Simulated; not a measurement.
**H₅InO₂SSi: a spread of methods and bases**

Aim: run H₅InO₂SSi under a spread of inputs, and see what each costs and gives.

The runs use an electronic-structure code, Gaussian basis; the settings change from run to run.

## 1. The relaxed structure

The geometry comes from an earlier relaxation with PBE0-D4 in a triple-zeta def2 set; it is a stationary point, not always the lowest conformer. In takes a core potential in def2 sets; no spin-orbit term is included.

SMILES `[OH][In]([SH])[O][SiH3]`, 10 atoms, charge 0, spin multiplicity 1.

Atoms are counted from 1 here; the program's logs count them from 0.

Bond lengths: O1–In2 1.964 Å, O1–H6 0.961 Å, In2–S3 2.350 Å, In2–O4 1.982 Å, S3–H7 1.346 Å, O4–Si5 1.627 Å, Si5–H8 1.488 Å, Si5–H9 1.488 Å, Si5–H10 1.498 Å. Angles: In2–O1–H6 110.9°, O1–In2–S3 126.9°, O1–In2–O4 112.7°, S3–In2–O4 120.5°, In2–S3–H7 91.4°, In2–O4–Si5 134.4°, O4–Si5–H8 110.7°, O4–Si5–H9 110.7°, O4–Si5–H10 111.0°, H8–Si5–H9 108.8°, H8–Si5–H10 107.7°, H9–Si5–H10 107.7°.

## 2. B3LYP5/def2-TZVP

This run has high accuracy.

The input, in.yaml:

```yaml
crystal:
  periodic: [false, false, false]
  atoms:
    - {symbol: O, position_ang: [-1.802735, 2.163764, 1.569466]}
    - {symbol: In, position_ang: [-0.257545, 1.237264, 0.787332]}
    - {symbol: S, position_ang: [1.989654, 1.917895, 0.881344]}
    - {symbol: O, position_ang: [-0.764414, -0.431931, -0.154472]}
    - {symbol: Si, position_ang: [0.061056, -1.576267, -0.965026]}
    - {symbol: H, position_ang: [-2.616710, 1.683231, 1.393403]}
    - {symbol: H, position_ang: [2.380387, 0.842772, 0.171939]}
    - {symbol: H, position_ang: [-0.406751, -1.664086, -2.374870]}
    - {symbol: H, position_ang: [-0.109276, -2.906017, -0.319203]}
    - {symbol: H, position_ang: [1.526335, -1.266615, -0.989914]}
basis:
  gaussian: {orbitals: def2-TZVP}
hamiltonian: {xc: {name: B3LYP5}}
accuracy: high
```

Run with:

```console
dft run in.yaml --threads 4 --pin off --events-out ev --progress --plain --max-ram 10444MiB
```

Output:

```text
Functional definition: B3LYP5
  name "B3LYP5"
  cite "Stephens, Devlin, Chabalowski & Frisch, J. Phys. Chem. 98, 11623 (1994) doi:10.1021/j100096a001"
  cite "Becke, Phys. Rev. A 38, 3098 (1988) doi:10.1103/PhysRevA.38.3098"
  cite "Lee, Yang & Parr, Phys. Rev. B 37, 785 (1988) doi:10.1103/PhysRevB.37.785"
  cite "Vosko, Wilk & Nusair, Can. J. Phys. 58, 1200 (1980) doi:10.1139/p80-159"
  parameter a0 = 0.2
  parameter ax = 0.72
  parameter ac = 0.81
  exchange = (1 - a0 - ax)*slater_x + ax*b88_x + a0*exact_x
  correlation = (1 - ac)*vwn5_c + ac*lyp_c
4048 factors; integrals over basis functions are off by at most 6.2e-8 eV
mean field evaluation 1: about -28049.3650 eV, gradient 9.1e1 eV
mean field evaluation 2: about -27973.3953 eV, gradient 2.0e2 eV
mean field evaluation 4: about -28062.5946 eV, gradient 1.6e1 eV
mean field evaluation 8: about -28063.1755 eV, gradient 6.4e-1 eV
mean field evaluation 16: about -28063.3130 eV, gradient 2.7e-4 eV
mean field -28063.31302737 eV, -1031.3077317593 hartree, gradient 5.1e-8 eV, S^2 0.000000; 0 other end points of the search recorded, 0 dependent functions left out
reference -28063.31307709 eV, -1031.3077335864 hartree; 36, 36 occupied and 180, 180 virtual orbitals, 4048 factors
Total energy: -28063.31307709 eV, -1031.3077335864 hartree
```

Wall time 9 s (4 threads of Intel Xeon Platinum 8488C, shared host); peak memory 1.4 GiB.

## 3. PBEsol/def2-mTZVP

This run has charge +1, multiplicity 2, D3(BJ) dispersion.

Edit in.yaml of step 2 so:

```diff
@@ -14,4 +14,6 @@
 basis:
-  gaussian: {orbitals: def2-TZVP}
-hamiltonian: {xc: {name: B3LYP5}}
-accuracy: high
+  gaussian: {orbitals: def2-mTZVP}
+total_charge: 1
+magnetization: {spin_polarized: true, initial_magnetization: 1}
+hamiltonian: {xc: {name: PBEsol}, dispersion: d3bj}
+output: {forces: true}
```

The command is unchanged.

Output:

```text
Functional definition: PBEsol
  name "PBEsol"
  cite "Perdew et al., Phys. Rev. Lett. 100, 136406 (2008) doi:10.1103/PhysRevLett.100.136406"
  cite "Perdew, Burke & Ernzerhof, Phys. Rev. Lett. 77, 3865 (1996) doi:10.1103/PhysRevLett.77.3865"
  parent pbesol
  exchange = pbesol_x
  correlation = pbesol_c
1328 factors; their error is unknown
mean field evaluation 1: about -27962.4055 eV, gradient 9.1e1 eV
mean field evaluation 2: about -27547.7071 eV, gradient 2.2e2 eV
mean field evaluation 4: about -27974.7445 eV, gradient 5.4e1 eV
mean field evaluation 8: about -27990.4023 eV, gradient 1.3e1 eV
mean field evaluation 16: about -27991.7751 eV, gradient 9.1e0 eV
mean field evaluation 32: about -27991.8170 eV, gradient 5.8e0 eV
mean field evaluation 64: about -27992.2001 eV, gradient 4.9e0 eV
mean field evaluation 96: about -27992.0209 eV, gradient 4.0e0 eV
mean field -27992.38730726 eV, -1028.7012596201 hartree, gradient 1.1e-5 eV, S^2 0.752676; 16 other end points of the search recorded, 0 dependent functions left out
the calculation of the forces begins
reference -27992.38737245 eV, -1028.7012620159 hartree; 36, 35 occupied and 107, 108 virtual orbitals, 1328 factors
Total energy: -27992.50044137 eV, -1028.7054172222 hartree
Atom 0 at    -1.802735     2.163764     1.569466 Å, force     0.759105     0.676117     0.302409 eV/Å
Atom 1 at    -0.257545     1.237264     0.787332 Å, force    -0.313518     0.400441     0.287456 eV/Å
Atom 2 at     1.989654     1.917895     0.881344 Å, force     0.288119     0.693894     0.381170 eV/Å
Atom 3 at    -0.764414    -0.431931    -0.154472 Å, force    -0.584402    -0.088315     0.030520 eV/Å
Atom 4 at     0.061056    -1.576267    -0.965026 Å, force     1.044364    -0.278787    -0.324560 eV/Å
Atom 5 at    -2.616710     1.683231     1.393403 Å, force    -0.985748    -0.491283    -0.157994 eV/Å
Atom 6 at     2.380387     0.842772     0.171939 Å, force     0.305192    -0.577727    -0.395103 eV/Å
Atom 7 at    -0.406751    -1.664086    -2.374870 Å, force    -0.352036    -0.059118    -0.355545 eV/Å
Atom 8 at    -0.109276    -2.906017    -0.319203 Å, force    -0.274033    -0.383393     0.180745 eV/Å
Atom 9 at     1.526335    -1.266615    -0.989914 Å, force     0.112956     0.108170     0.050901 eV/Å
Dipole moment:     0.392186    -0.425803    -0.313552 e Å
```

Wall time 13 s (4 threads of Intel Xeon Platinum 8488C, shared host); peak memory 0.42 GiB.

Largest force 1.129 eV/Å, ⟨S²⟩ 0.753.

## 4. r2SCAN/def2-SVP

Set apart from the defaults: high accuracy, the search for lower states set to full.

Edit in.yaml of step 3 so:

```diff
@@ -14,6 +14,6 @@
 basis:
-  gaussian: {orbitals: def2-mTZVP}
-total_charge: 1
-magnetization: {spin_polarized: true, initial_magnetization: 1}
-hamiltonian: {xc: {name: PBEsol}, dispersion: d3bj}
+  gaussian: {orbitals: def2-SVP}
+hamiltonian: {xc: {name: r2SCAN}}
+accuracy: high
+scf: {lower_state_search: full}
 output: {forces: true}
```

The command is unchanged.

Output:

```text
Functional definition: r2SCAN
  name "r2SCAN"
  cite "Furness, Kaplan, Ning, Perdew & Sun, J. Phys. Chem. Lett. 11, 8208 (2020) doi:10.1021/acs.jpclett.0c02405"
  cite "Furness, Kaplan, Ning, Perdew & Sun, J. Phys. Chem. Lett. 11, 9248 (2020) doi:10.1021/acs.jpclett.0c03077"
  parent r2scan
  parameter k0 = 0.174
  parameter k1 = 0.065
  parameter a1 = 4.9479
  exchange = r2scan_x(k0 = k0, k1 = k1, a1 = a1)
  correlation = r2scan_c
2610 factors; integrals over basis functions are off by at most 7.8e-9 eV
mean field evaluation 1: about -28042.0912 eV, gradient 7.9e1 eV
mean field evaluation 2: about -28042.0866 eV, gradient 7.9e1 eV
mean field evaluation 4: about -28051.5531 eV, gradient 2.8e1 eV
mean field evaluation 8: about -28054.0037 eV, gradient 7.3e-1 eV
mean field evaluation 16: about -28053.9987 eV, gradient 1.5e-4 eV
mean field evaluation 32: about -28009.1547 eV, gradient 7.4e1 eV
mean field -28053.99869082 eV, -1030.9654362045 hartree, gradient 6.1e-8 eV, S^2 0.000000; 0 other end points of the search recorded, 0 dependent functions left out
the calculation of the forces begins
reference -28053.99869198 eV, -1030.9654362468 hartree; 36, 36 occupied and 79, 79 virtual orbitals, 2610 factors
Total energy: -28053.99869198 eV, -1030.9654362468 hartree
Atom 0 at    -1.802735     2.163764     1.569466 Å, force    -0.055199     0.446927     0.279265 eV/Å
Atom 1 at    -0.257545     1.237264     0.787332 Å, force     0.064507     0.080738     0.039817 eV/Å
Atom 2 at     1.989654     1.917895     0.881344 Å, force     0.319582     0.311783     0.143974 eV/Å
Atom 3 at    -0.764414    -0.431931    -0.154472 Å, force    -0.507320     0.197542     0.191200 eV/Å
Atom 4 at     0.061056    -1.576267    -0.965026 Å, force     0.264691    -0.479887    -0.328274 eV/Å
Atom 5 at    -2.616710     1.683231     1.393403 Å, force    -0.300442    -0.198522    -0.077848 eV/Å
Atom 6 at     2.380387     0.842772     0.171939 Å, force     0.064562    -0.187978    -0.123401 eV/Å
Atom 7 at    -0.406751    -1.664086    -2.374870 Å, force    -0.015465    -0.037285    -0.137743 eV/Å
Atom 8 at    -0.109276    -2.906017    -0.319203 Å, force     0.009136    -0.139590     0.031649 eV/Å
Atom 9 at     1.526335    -1.266615    -0.989914 Å, force     0.155948     0.006273    -0.018638 eV/Å
Dipole moment:     0.021556    -0.096122    -0.061493 e Å
```

It took 6.5 s on 4 threads of Intel Xeon Platinum 8488C, shared host; peak memory 0.46 GiB.

Largest force 0.639 eV/Å, dipole 0.56 D.

## 5. SPW92/def2-mTZVP

Options: finite nuclei, the search for lower states set to full.

Edit in.yaml of step 4 so:

```diff
@@ -14,5 +14,4 @@
 basis:
-  gaussian: {orbitals: def2-SVP}
-hamiltonian: {xc: {name: r2SCAN}}
-accuracy: high
+  gaussian: {orbitals: def2-mTZVP, nuclear_model: gaussian}
+hamiltonian: {xc: {name: SPW92}}
 scf: {lower_state_search: full}
```

The command is unchanged.

Output:

```text
Functional definition: SPW92
  name "SPW92"
  cite "Dirac, Proc. Camb. Phil. Soc. 26, 376 (1930) doi:10.1017/S0305004100016108"
  cite "Slater, Phys. Rev. 81, 385 (1951) doi:10.1103/PhysRev.81.385"
  cite "Perdew & Wang, Phys. Rev. B 45, 13244 (1992) doi:10.1103/PhysRevB.45.13244"
  exchange = slater_x
  correlation = pw_c
1328 factors; their error is unknown
mean field evaluation 1: about -27942.2757 eV, gradient 9.9e1 eV
mean field evaluation 2: about -27733.6883 eV, gradient 2.6e2 eV
mean field evaluation 4: about -27956.2329 eV, gradient 3.2e1 eV
mean field evaluation 8: about -27959.1868 eV, gradient 5.2e-1 eV
mean field evaluation 16: about -27959.1634 eV, gradient 1.6e-3 eV
mean field evaluation 32: about -27896.3109 eV, gradient 9.3e1 eV
mean field -27959.16344618 eV, -1027.4803052454 hartree, gradient 4.6e-5 eV, S^2 0.000000; 1 other end points of the search recorded, 0 dependent functions left out
the calculation of the forces begins
reference -27959.16350519 eV, -1027.4803074140 hartree; 36, 36 occupied and 107, 107 virtual orbitals, 1328 factors
Total energy: -27959.16350519 eV, -1027.4803074140 hartree
Atom 0 at    -1.802735     2.163764     1.569466 Å, force     0.679022     0.522903     0.221002 eV/Å
Atom 1 at    -0.257545     1.237264     0.787332 Å, force     0.129105     0.013402    -0.010200 eV/Å
Atom 2 at     1.989654     1.917895     0.881344 Å, force    -0.215506     0.485935     0.326010 eV/Å
Atom 3 at    -0.764414    -0.431931    -0.154472 Å, force    -0.276076     0.161443     0.136774 eV/Å
Atom 4 at     0.061056    -1.576267    -0.965026 Å, force     0.098390    -0.061476    -0.050812 eV/Å
Atom 5 at    -2.616710     1.683231     1.393403 Å, force    -0.718971    -0.465191    -0.180251 eV/Å
Atom 6 at     2.380387     0.842772     0.171939 Å, force     0.158298    -0.522417    -0.340113 eV/Å
Atom 7 at    -0.406751    -1.664086    -2.374870 Å, force    -0.064314    -0.010679    -0.194648 eV/Å
Atom 8 at    -0.109276    -2.906017    -0.319203 Å, force    -0.022877    -0.182819     0.090034 eV/Å
Atom 9 at     1.526335    -1.266615    -0.989914 Å, force     0.232930     0.058898     0.002204 eV/Å
Dipole moment:     0.045878    -0.111100    -0.074005 e Å
```

Run time: 1.2 s. Hardware: 4 threads of Intel Xeon Platinum 8488C, shared host.

Largest force 0.885 eV/Å, dipole 0.68 D.

(Part 1 of 2 ends here.)
